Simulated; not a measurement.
**AlInSb2 under changes of volume**

One of the cells (32.229 Å³/atom); the others are scaled copies at fixed shape and fractional positions:

```
Sb In Al
1.0
     4.50617    0.00000    0.00000
     0.00000    4.50617    0.00000
     0.00000    0.00000    6.34882
Sb In Al
2 1 1
Cartesian
  2.2531 0.0000 4.8672
  0.0000 2.2531 1.4816
  2.2531 2.2531 3.1744
  0.0000 0.0000 0.0000
```

The cell comes from a database or a generator and needn't be the stable form of this composition.

- Program: an electronic-structure code
- Functional: PBE
- Potentials or basis: built-in PAW
- Cutoff: 420 eV (not typed: the program's choice for these potentials)
- k mesh: 6 × 6 × 4
- Occupations: fermi-dirac, width 0.05 eV
- Spin: no spin polarisation

```tsv
volume (Å³/atom)	energy over the lowest point (meV/atom)	pressure (GPa)	gap on the mesh (eV)	largest force (eV/Å)
30.295	37.59	4.7	0.83	0.122
30.940	21.36	3.4	0.73	0.104
31.584	?	?	?	?
32.229	3.05	1.2	0.45	0.076
32.874	0.00	0.3	0.33	0.064
33.518	0.47	-0.5	0.20	0.054
34.163	4.01	-1.2	0.08	0.046
```

Problem. What does the run at 31.584 Å³/atom give?

Solution. Energy over the lowest point 10.01 meV/atom; pressure 2.3 GPa; gap on the mesh 0.59 eV; largest force 0.089 eV/Å.

Worked out: A Birch-Murnaghan fit of order 3 (a polynomial in V^(-2/3)) to the other rows has its minimum at 33.11 Å³/atom with B0 = V·E''(V) = 43 GPa and B' = 4.8 at fixed shape and positions, which overstates the stiffness. It gives 10.02 meV/atom at 31.584 Å³/atom, against the run's 10.01, and -dE/dV = 2.3 GPa, against 2.3.

Energies are extrapolated to zero smearing.

Caveats: spin-orbit coupling is left out, which moves the levels of the heavy elements.

A mesh can miss the band edges.

Timing: 7 timed runs behind this (PBE single point; inputs of 4 atoms) took 4.2 to 6 s of wall time each (median 5.5 s), on 2 threads of Arm Neoverse V2. Launch command: `dft run input.yaml --threads 2 --pin off --max-ram 5120MiB --backend cpu --events-out ev --progress --plain --runs-dir out`. The hosts were shared with other jobs. The program was a development build.
